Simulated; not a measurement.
**CHGeN (triplet): PBE, BLYP, revPBE, r2SCAN, PBE0, B3LYP over vertical spin and charge gaps and displaced geometries, cc-pVDZ**

How well do these functionals follow the top wave-function level for CHGeN (triplet) over vertical spin and charge gaps and displaced geometries?

The runs use an electronic-structure code, Gaussian basis; cc-pVDZ, all electrons in the functionals.

To be run: PBE, BLYP, revPBE, r2SCAN, PBE0, B3LYP, at charge 0, triplet; charge 0, singlet; charge 0, quintet; charge 1, doublet; charge 1, quartet; displaced geometry v1; displaced geometry v2 (not every functional at every point).

22 further runs of the same task are left out: 10 that didn't finish, 12 set aside as unsound or not needed.

### 1 The geometry

The geometry is a PBE0/def2-TZVP stationary point (not a proven minimum). No spin-orbit coupling is included. The filled d shell of Ge may be among the frozen orbitals whatever the setting's name suggests; the logs give the count.

4 atoms, charge 0, spin multiplicity 3.

Atoms are counted from 1 here; the program's logs count them from 0.

Bond lengths: C1–Ge2 1.761 Å, C1–H4 1.081 Å, Ge2–N3 1.714 Å. Angles: Ge2–C1–H4 142.6°, C1–Ge2–N3 153.3°.

No dispersion term is added. B3LYP takes the VWN-RPA correlation.

The geometry shown and the zero of energy belong to the point charge 0, triplet. The yardstick, UCCSD(T), and other wave-function levels (R restricted, U unrestricted, valence and pair active spaces) come from earlier runs.

### 2 PBE, charge 0, triplet

in.yaml reads:

```yaml
crystal:
  periodic: [false, false, false]
  atoms:
    - {symbol: C, position_ang: [0.000000, -0.329717, 1.708835]}
    - {symbol: Ge, position_ang: [0.000000, 0.104328, 0.002227]}
    - {symbol: N, position_ang: [0.000000, -0.265212, -1.671357]}
    - {symbol: H, position_ang: [0.000000, 0.095735, 2.702665]}
basis:
  gaussian: {orbitals: cc-pVDZ}
magnetization: {spin_polarized: true, initial_magnetization: 2}
hamiltonian: {xc: {name: PBE}}
output: {orbitals: {seedname: orbitals}}
```

Run with:

```sh
$ dft run in.yaml --threads 1 --pin off --events-out ev --progress --plain --max-ram 2393MiB
```

The program printed, cut to the lines that bear on the results:

```text
Functional definition: PBE
  name "PBE"
  cite "Perdew, Burke & Ernzerhof, Phys. Rev. Lett. 77, 3865 (1996) doi:10.1103/PhysRevLett.77.3865"
  parent pbe
[...]
811 factors; their error is unknown
[...]
mean field -59042.81212027 eV, -2169.7833247644 hartree, gradient 3.3e-5 eV, S^2 2.097875; 4 other end points of the search recorded, 0 dependent functions left out
reference -59042.81214659 eV, -2169.7833257316 hartree; 24, 22 occupied and 36, 38 virtual orbitals, 811 factors
Total energy: -59042.81214659 eV, -2169.7833257316 hartree
```

It took 4.1 s on 1 thread of Arm Neoverse V2, shared host.

From the report: ⟨S²⟩ of the determinant 2.098 (pure triplet: 2.00).

### 3 PBE, charge 0, singlet

Edit in.yaml of step 2 so:

```diff
@@ -9,3 +9,3 @@
   gaussian: {orbitals: cc-pVDZ}
-magnetization: {spin_polarized: true, initial_magnetization: 2}
+magnetization: {spin_polarized: true, initial_magnetization: 0}
 hamiltonian: {xc: {name: PBE}}
```

The command is unchanged.

The program printed, cut to the lines that bear on the results:

```text
Functional definition: PBE
  name "PBE"
  cite "Perdew, Burke & Ernzerhof, Phys. Rev. Lett. 77, 3865 (1996) doi:10.1103/PhysRevLett.77.3865"
  parent pbe
[...]
811 factors; their error is unknown
[...]
mean field -59042.48204793 eV, -2169.7711948296 hartree, gradient 8.8e-6 eV, S^2 0.983437; 18 other end points of the search recorded, 0 dependent functions left out
reference -59042.48207382 eV, -2169.7711957810 hartree; 23, 23 occupied and 37, 37 virtual orbitals, 811 factors
Total energy: -59042.48207382 eV, -2169.7711957810 hartree
```

Wall time 22 s (1 thread of Arm Neoverse V2, shared host).

From the report: ⟨S²⟩ of the determinant 0.983 (pure singlet: 0.00). The determinant is far from a pure spin state, so its energy mixes those of several spin states (harmless only where they are near-degenerate, as at dissociation).

From charge 0, triplet: +0.330 eV.

### 4 PBE, charge 0, quintet

Edit in.yaml of step 3 so:

```diff
@@ -9,3 +9,3 @@
   gaussian: {orbitals: cc-pVDZ}
-magnetization: {spin_polarized: true, initial_magnetization: 0}
+magnetization: {spin_polarized: true, initial_magnetization: 4}
 hamiltonian: {xc: {name: PBE}}
```

Launched as before.

The program printed, cut to the lines that bear on the results:

```text
Functional definition: PBE
  name "PBE"
  cite "Perdew, Burke & Ernzerhof, Phys. Rev. Lett. 77, 3865 (1996) doi:10.1103/PhysRevLett.77.3865"
  parent pbe
[...]
811 factors; their error is unknown
[...]
mean field -59039.82970497 eV, -2169.6737230239 hartree, gradient 2.7e-6 eV, S^2 6.032936; 8 other end points of the search recorded, 0 dependent functions left out
reference -59039.82973182 eV, -2169.6737240105 hartree; 25, 21 occupied and 35, 39 virtual orbitals, 811 factors
Total energy: -59039.82973182 eV, -2169.6737240105 hartree
```

Wall time 9.5 s (1 thread of Arm Neoverse V2, shared host).

From the report: ⟨S²⟩ of the determinant 6.033 (pure quintet: 6.00).

From charge 0, triplet: +2.982 eV.

### 5 PBE, charge 1, doublet

Edit in.yaml of step 4 so:

```diff
@@ -9,3 +9,4 @@
   gaussian: {orbitals: cc-pVDZ}
-magnetization: {spin_polarized: true, initial_magnetization: 4}
+total_charge: 1
+magnetization: {spin_polarized: true, initial_magnetization: 1}
 hamiltonian: {xc: {name: PBE}}
```

The command is unchanged.

The program printed, cut to the lines that bear on the results:

```text
Functional definition: PBE
  name "PBE"
  cite "Perdew, Burke & Ernzerhof, Phys. Rev. Lett. 77, 3865 (1996) doi:10.1103/PhysRevLett.77.3865"
  parent pbe
[...]
811 factors; their error is unknown
[...]
mean field -59033.18978558 eV, -2169.4297104868 hartree, gradient 5.6e-6 eV, S^2 1.354193; 18 other end points of the search recorded, 0 dependent functions left out
reference -59033.18981162 eV, -2169.4297114438 hartree; 23, 22 occupied and 37, 38 virtual orbitals, 811 factors
Total energy: -59033.18981162 eV, -2169.4297114438 hartree
```

Wall time 24 s (1 thread of Arm Neoverse V2, shared host).

From the report: ⟨S²⟩ of the determinant 1.354 (pure doublet: 0.75). The determinant is far from a pure spin state, so its energy mixes those of several spin states (harmless only where they are near-degenerate, as at dissociation).

From charge 0, triplet: +9.622 eV.

### 6 PBE, charge 1, quartet

Edit in.yaml of step 5 so:

```diff
@@ -10,3 +10,3 @@
 total_charge: 1
-magnetization: {spin_polarized: true, initial_magnetization: 1}
+magnetization: {spin_polarized: true, initial_magnetization: 3}
 hamiltonian: {xc: {name: PBE}}
```

The command is unchanged.

The program printed, cut to the lines that bear on the results:

```text
Functional definition: PBE
  name "PBE"
  cite "Perdew, Burke & Ernzerhof, Phys. Rev. Lett. 77, 3865 (1996) doi:10.1103/PhysRevLett.77.3865"
  parent pbe
[...]
811 factors; their error is unknown
[...]
mean field -59032.94808227 eV, -2169.4208280542 hartree, gradient 9.6e-7 eV, S^2 3.806495; 6 other end points of the search recorded, 0 dependent functions left out
reference -59032.94810881 eV, -2169.4208290292 hartree; 24, 21 occupied and 36, 39 virtual orbitals, 811 factors
Total energy: -59032.94810881 eV, -2169.4208290292 hartree
```

It took 11 s on 1 thread of Arm Neoverse V2, shared host.

From the report: ⟨S²⟩ of the determinant 3.806 (pure quartet: 3.75).

From charge 0, triplet: +9.864 eV.

### 7 PBE, displaced geometry v1

in.yaml reads:

```yaml
crystal:
  periodic: [false, false, false]
  atoms:
    - {symbol: C, position_ang: [-0.005454, -0.323820, 1.724762]}
    - {symbol: Ge, position_ang: [-0.006287, 0.094083, 0.007001]}
    - {symbol: N, position_ang: [0.041677, -0.216147, -1.709196]}
    - {symbol: H, position_ang: [-0.061100, 0.081986, 2.694628]}
basis:
  gaussian: {orbitals: cc-pVDZ}
magnetization: {spin_polarized: true, initial_magnetization: 2}
hamiltonian: {xc: {name: PBE}}
output: {orbitals: {seedname: orbitals}}
```

The command is unchanged.

The program printed, cut to the lines that bear on the results:

```text
Functional definition: PBE
  name "PBE"
  cite "Perdew, Burke & Ernzerhof, Phys. Rev. Lett. 77, 3865 (1996) doi:10.1103/PhysRevLett.77.3865"
  parent pbe
[...]
811 factors; their error is unknown
[...]
mean field -59042.79091334 eV, -2169.7825454241 hartree, gradient 2.5e-5 eV, S^2 2.102681; 2 other end points of the search recorded, 0 dependent functions left out
reference -59042.79093959 eV, -2169.7825463889 hartree; 24, 22 occupied and 36, 38 virtual orbitals, 811 factors
Total energy: -59042.79093959 eV, -2169.7825463889 hartree
```

Wall time 2.6 s (1 thread of Arm Neoverse V2, shared host).

From the report: ⟨S²⟩ of the determinant 2.103 (pure triplet: 2.00).

From charge 0, triplet: +0.021 eV.

### 8 PBE, displaced geometry v2

in.yaml reads:

```yaml
crystal:
  periodic: [false, false, false]
  atoms:
    - {symbol: C, position_ang: [0.132622, -0.331638, 1.699687]}
    - {symbol: Ge, position_ang: [-0.032252, 0.110781, 0.004672]}
    - {symbol: N, position_ang: [0.044368, -0.291183, -1.677092]}
    - {symbol: H, position_ang: [0.127477, 0.014494, 2.715144]}
basis:
  gaussian: {orbitals: cc-pVDZ}
magnetization: {spin_polarized: true, initial_magnetization: 2}
hamiltonian: {xc: {name: PBE}}
output: {orbitals: {seedname: orbitals}}
```

Launched as before.

The program printed, cut to the lines that bear on the results:

```text
Functional definition: PBE
  name "PBE"
  cite "Perdew, Burke & Ernzerhof, Phys. Rev. Lett. 77, 3865 (1996) doi:10.1103/PhysRevLett.77.3865"
  parent pbe
[...]
811 factors; their error is unknown
[...]
mean field -59042.80571269 eV, -2169.7830892902 hartree, gradient 3.5e-5 eV, S^2 2.102921; 2 other end points of the search recorded, 0 dependent functions left out
reference -59042.80573881 eV, -2169.7830902500 hartree; 24, 22 occupied and 36, 38 virtual orbitals, 811 factors
Total energy: -59042.80573881 eV, -2169.7830902500 hartree
```

Run time: 2.4 s. Hardware: 1 thread of Arm Neoverse V2, shared host.

From the report: ⟨S²⟩ of the determinant 2.103 (pure triplet: 2.00).

From charge 0, triplet: +0.006 eV.

### 9 BLYP, charge 0, triplet

in.yaml reads:

```yaml
crystal:
  periodic: [false, false, false]
  atoms:
    - {symbol: C, position_ang: [0.000000, -0.329717, 1.708835]}
    - {symbol: Ge, position_ang: [0.000000, 0.104328, 0.002227]}
    - {symbol: N, position_ang: [0.000000, -0.265212, -1.671357]}
    - {symbol: H, position_ang: [0.000000, 0.095735, 2.702665]}
basis:
  gaussian: {orbitals: cc-pVDZ}
magnetization: {spin_polarized: true, initial_magnetization: 2}
hamiltonian: {xc: {name: BLYP}}
```

The command is unchanged.

The program printed, cut to the lines that bear on the results:

```text
Functional definition: BLYP
  name "BLYP"
  cite "Becke, Phys. Rev. A 38, 3098 (1988) doi:10.1103/PhysRevA.38.3098"
  cite "Lee, Yang & Parr, Phys. Rev. B 37, 785 (1988) doi:10.1103/PhysRevB.37.785"
[...]
811 factors; their error is unknown
[...]
mean field -59055.45371480 eV, -2170.2478947946 hartree, gradient 3.0e-5 eV, S^2 2.082668; 4 other end points of the search recorded, 0 dependent functions left out
reference -59055.45396138 eV, -2170.2479038562 hartree; 24, 22 occupied and 36, 38 virtual orbitals, 811 factors
Total energy: -59055.45396138 eV, -2170.2479038562 hartree
```

Run time: 4.1 s. Hardware: 1 thread of Arm Neoverse V2, shared host.

From the report: ⟨S²⟩ of the determinant 2.083 (pure triplet: 2.00).

### 10 BLYP, displaced geometry v2

in.yaml reads:

```yaml
crystal:
  periodic: [false, false, false]
  atoms:
    - {symbol: C, position_ang: [0.132622, -0.331638, 1.699687]}
    - {symbol: Ge, position_ang: [-0.032252, 0.110781, 0.004672]}
    - {symbol: N, position_ang: [0.044368, -0.291183, -1.677092]}
    - {symbol: H, position_ang: [0.127477, 0.014494, 2.715144]}
basis:
  gaussian: {orbitals: cc-pVDZ}
magnetization: {spin_polarized: true, initial_magnetization: 2}
hamiltonian: {xc: {name: BLYP}}
```

The command is unchanged.

The program printed, cut to the lines that bear on the results:

```text
Functional definition: BLYP
  name "BLYP"
  cite "Becke, Phys. Rev. A 38, 3098 (1988) doi:10.1103/PhysRevA.38.3098"
  cite "Lee, Yang & Parr, Phys. Rev. B 37, 785 (1988) doi:10.1103/PhysRevB.37.785"
[...]
811 factors; their error is unknown
[...]
mean field -59055.45493459 eV, -2170.2479396211 hartree, gradient 1.0e-5 eV, S^2 2.086341; 2 other end points of the search recorded, 0 dependent functions left out
reference -59055.45517934 eV, -2170.2479486154 hartree; 24, 22 occupied and 36, 38 virtual orbitals, 811 factors
Total energy: -59055.45517934 eV, -2170.2479486154 hartree
```

Wall time 2.2 s (1 thread of Arm Neoverse V2, shared host).

From the report: ⟨S²⟩ of the determinant 2.086 (pure triplet: 2.00).

From charge 0, triplet: -0.001 eV.

### 11 revPBE, charge 0, triplet

in.yaml reads:

```yaml
crystal:
  periodic: [false, false, false]
  atoms:
    - {symbol: C, position_ang: [0.000000, -0.329717, 1.708835]}
    - {symbol: Ge, position_ang: [0.000000, 0.104328, 0.002227]}
    - {symbol: N, position_ang: [0.000000, -0.265212, -1.671357]}
    - {symbol: H, position_ang: [0.000000, 0.095735, 2.702665]}
basis:
  gaussian: {orbitals: cc-pVDZ}
magnetization: {spin_polarized: true, initial_magnetization: 2}
hamiltonian: {xc: {name: revPBE}}
```

Same command.

The program printed, cut to the lines that bear on the results:

```text
Functional definition: revPBE
  name "revPBE"
  cite "Zhang & Yang, Phys. Rev. Lett. 80, 890 (1998) doi:10.1103/PhysRevLett.80.890"
  cite "Perdew, Burke & Ernzerhof, Phys. Rev. Lett. 77, 3865 (1996) doi:10.1103/PhysRevLett.77.3865"
[...]
811 factors; their error is unknown
[...]
mean field -59049.55842650 eV, -2170.0312469456 hartree, gradient 4.5e-5 eV, S^2 2.109425; 4 other end points of the search recorded, 0 dependent functions left out
reference -59049.55845932 eV, -2170.0312481516 hartree; 24, 22 occupied and 36, 38 virtual orbitals, 811 factors
Total energy: -59049.55845932 eV, -2170.0312481516 hartree
```

It took 4 s on 1 thread of Arm Neoverse V2, shared host.

From the report: ⟨S²⟩ of the determinant 2.109 (pure triplet: 2.00).

### 12 revPBE, charge 0, singlet

Edit in.yaml of step 11 so:

```diff
@@ -9,3 +9,3 @@
   gaussian: {orbitals: cc-pVDZ}
-magnetization: {spin_polarized: true, initial_magnetization: 2}
+magnetization: {spin_polarized: true, initial_magnetization: 0}
 hamiltonian: {xc: {name: revPBE}}
```

Same command.

The program printed, cut to the lines that bear on the results:

```text
Functional definition: revPBE
  name "revPBE"
  cite "Zhang & Yang, Phys. Rev. Lett. 80, 890 (1998) doi:10.1103/PhysRevLett.80.890"
  cite "Perdew, Burke & Ernzerhof, Phys. Rev. Lett. 77, 3865 (1996) doi:10.1103/PhysRevLett.77.3865"
[...]
811 factors; their error is unknown
[...]
mean field -59049.21892723 eV, -2170.0187705776 hartree, gradient 8.9e-6 eV, S^2 0.987747; 18 other end points of the search recorded, 0 dependent functions left out
reference -59049.21895947 eV, -2170.0187717624 hartree; 23, 23 occupied and 37, 37 virtual orbitals, 811 factors
Total energy: -59049.21895947 eV, -2170.0187717624 hartree
```

Run time: 21 s. Hardware: 1 thread of Arm Neoverse V2, shared host.

From the report: ⟨S²⟩ of the determinant 0.988 (pure singlet: 0.00). The determinant is far from a pure spin state, so its energy mixes those of several spin states (harmless only where they are near-degenerate, as at dissociation).

From charge 0, triplet: +0.339 eV.

### 13 revPBE, charge 1, quartet

Edit in.yaml of step 12 so:

```diff
@@ -9,3 +9,4 @@
   gaussian: {orbitals: cc-pVDZ}
-magnetization: {spin_polarized: true, initial_magnetization: 0}
+total_charge: 1
+magnetization: {spin_polarized: true, initial_magnetization: 3}
 hamiltonian: {xc: {name: revPBE}}
```

Launched as before.

The program printed, cut to the lines that bear on the results:

```text
Functional definition: revPBE
  name "revPBE"
  cite "Zhang & Yang, Phys. Rev. Lett. 80, 890 (1998) doi:10.1103/PhysRevLett.80.890"
  cite "Perdew, Burke & Ernzerhof, Phys. Rev. Lett. 77, 3865 (1996) doi:10.1103/PhysRevLett.77.3865"
[...]
811 factors; their error is unknown
[...]
mean field -59039.79656069 eV, -2169.6725049938 hartree, gradient 1.5e-6 eV, S^2 3.812612; 5 other end points of the search recorded, 0 dependent functions left out
reference -59039.79659369 eV, -2169.6725062068 hartree; 24, 21 occupied and 36, 39 virtual orbitals, 811 factors
Total energy: -59039.79659369 eV, -2169.6725062068 hartree
```

Run time: 9 s. Hardware: 1 thread of Arm Neoverse V2, shared host.

From the report: ⟨S²⟩ of the determinant 3.813 (pure quartet: 3.75).

From charge 0, triplet: +9.762 eV.

### 14 r2SCAN, charge 0, triplet

Edit in.yaml of step 13 so:

```diff
@@ -9,4 +9,3 @@
   gaussian: {orbitals: cc-pVDZ}
-total_charge: 1
-magnetization: {spin_polarized: true, initial_magnetization: 3}
-hamiltonian: {xc: {name: revPBE}}
+magnetization: {spin_polarized: true, initial_magnetization: 2}
+hamiltonian: {xc: {name: r2SCAN}}
```

Same command.

The program printed, cut to the lines that bear on the results:

```text
Functional definition: r2SCAN
  name "r2SCAN"
  cite "Furness, Kaplan, Ning, Perdew & Sun, J. Phys. Chem. Lett. 11, 8208 (2020) doi:10.1021/acs.jpclett.0c02405"
  cite "Furness, Kaplan, Ning, Perdew & Sun, J. Phys. Chem. Lett. 11, 9248 (2020) doi:10.1021/acs.jpclett.0c03077"
  parent r2scan
[...]
811 factors; their error is unknown
[...]
mean field -59052.70167313 eV, -2170.1467591286 hartree, gradient 6.7e-5 eV, S^2 2.252863; 2 other end points of the search recorded, 0 dependent functions left out
reference -59052.70168190 eV, -2170.1467594512 hartree; 24, 22 occupied and 36, 38 virtual orbitals, 811 factors
Total energy: -59052.70168190 eV, -2170.1467594512 hartree
```

Wall time 6 s (1 thread of Arm Neoverse V2, shared host).

From the report: ⟨S²⟩ of the determinant 2.253 (pure triplet: 2.00).

### 15 r2SCAN, charge 0, singlet

Edit in.yaml of step 14 so:

```diff
@@ -9,3 +9,4 @@
   gaussian: {orbitals: cc-pVDZ}
-magnetization: {spin_polarized: true, initial_magnetization: 2}
+magnetization: {spin_polarized: true, initial_magnetization: 0}
 hamiltonian: {xc: {name: r2SCAN}}
+output: {forces: true}
```

Same command.

The program printed:

```text
Functional definition: r2SCAN
  name "r2SCAN"
  cite "Furness, Kaplan, Ning, Perdew & Sun, J. Phys. Chem. Lett. 11, 8208 (2020) doi:10.1021/acs.jpclett.0c02405"
  cite "Furness, Kaplan, Ning, Perdew & Sun, J. Phys. Chem. Lett. 11, 9248 (2020) doi:10.1021/acs.jpclett.0c03077"
  parent r2scan
  parameter k0 = 0.174
  parameter k1 = 0.065
  parameter a1 = 4.9479
  exchange = r2scan_x(k0 = k0, k1 = k1, a1 = a1)
  correlation = r2scan_c
811 factors; their error is unknown
mean field evaluation 1: about -59039.5384 eV, gradient 4.9e1 eV
mean field evaluation 2: about -58899.7937 eV, gradient 1.1e2 eV
mean field evaluation 4: about -59033.7619 eV, gradient 4.9e1 eV
mean field evaluation 8: about -59051.4280 eV, gradient 6.3e-2 eV
mean field evaluation 16: about -59051.5450 eV, gradient 8.6e-1 eV
mean field evaluation 32: about -59052.2634 eV, gradient 3.6e-4 eV
mean field evaluation 64: about -59051.7561 eV, gradient 2.5e-2 eV
mean field evaluation 96: about -59051.8058 eV, gradient 6.6e0 eV
mean field evaluation 128: about -59051.9618 eV, gradient 2.1e0 eV
mean field evaluation 160: about -59052.2602 eV, gradient 3.5e-1 eV
mean field evaluation 192: about -59051.7990 eV, gradient 1.9e0 eV
mean field -59052.26335262 eV, -2170.1306511469 hartree, gradient 1.1e-8 eV, S^2 1.089048; 18 other end points of the search recorded, 0 dependent functions left out
the calculation of the forces begins
reference -59052.26336115 eV, -2170.1306514606 hartree; 23, 23 occupied and 37, 37 virtual orbitals, 811 factors
WARN: the results are in doubt because the forces break the atoms' symmetry
Total energy: -59052.26336115 eV, -2170.1306514606 hartree
Atom 0 at     0.000000    -0.329717     1.708835 Å, force     0.034595    -0.267298    -0.150549 eV/Å
Atom 1 at     0.000000     0.104328     0.002227 Å, force     0.051337     0.048903    -0.122301 eV/Å
Atom 2 at     0.000000    -0.265212    -1.671357 Å, force    -0.039555     0.005061    -0.134236 eV/Å
Atom 3 at     0.000000     0.095735     2.702665 Å, force    -0.046377     0.213333     0.407085 eV/Å
Dipole moment:    -0.002682     0.201354     0.563984 e Å
In doubt: the forces break the atoms' symmetry
```

Run time: 86 s. Hardware: 1 thread of Arm Neoverse V2, shared host.

From the report: ⟨S²⟩ of the determinant 1.089 (pure singlet: 0.00). The determinant is far from a pure spin state, so its energy mixes those of several spin states (harmless only where they are near-degenerate, as at dissociation). Mind the lines of doubt at the end of the log.

From charge 0, triplet: +0.438 eV.

### 16 r2SCAN, charge 0, quintet

Edit in.yaml of step 15 so:

```diff
@@ -9,4 +9,3 @@
   gaussian: {orbitals: cc-pVDZ}
-magnetization: {spin_polarized: true, initial_magnetization: 0}
+magnetization: {spin_polarized: true, initial_magnetization: 4}
 hamiltonian: {xc: {name: r2SCAN}}
-output: {forces: true}
```

Launched as before.

The program printed, cut to the lines that bear on the results:

```text
Functional definition: r2SCAN
  name "r2SCAN"
  cite "Furness, Kaplan, Ning, Perdew & Sun, J. Phys. Chem. Lett. 11, 8208 (2020) doi:10.1021/acs.jpclett.0c02405"
  cite "Furness, Kaplan, Ning, Perdew & Sun, J. Phys. Chem. Lett. 11, 9248 (2020) doi:10.1021/acs.jpclett.0c03077"
  parent r2scan
[...]
811 factors; their error is unknown
[...]
mean field -59050.02416301 eV, -2170.0483624465 hartree, gradient 6.6e-6 eV, S^2 6.082543; 4 other end points of the search recorded, 0 dependent functions left out
reference -59050.02417191 eV, -2170.0483627739 hartree; 25, 21 occupied and 35, 39 virtual orbitals, 811 factors
Total energy: -59050.02417191 eV, -2170.0483627739 hartree
```

Wall time 18 s (1 thread of Arm Neoverse V2, shared host).

From the report: ⟨S²⟩ of the determinant 6.083 (pure quintet: 6.00).

From charge 0, triplet: +2.678 eV.

(Part 1 of 3 ends here.)
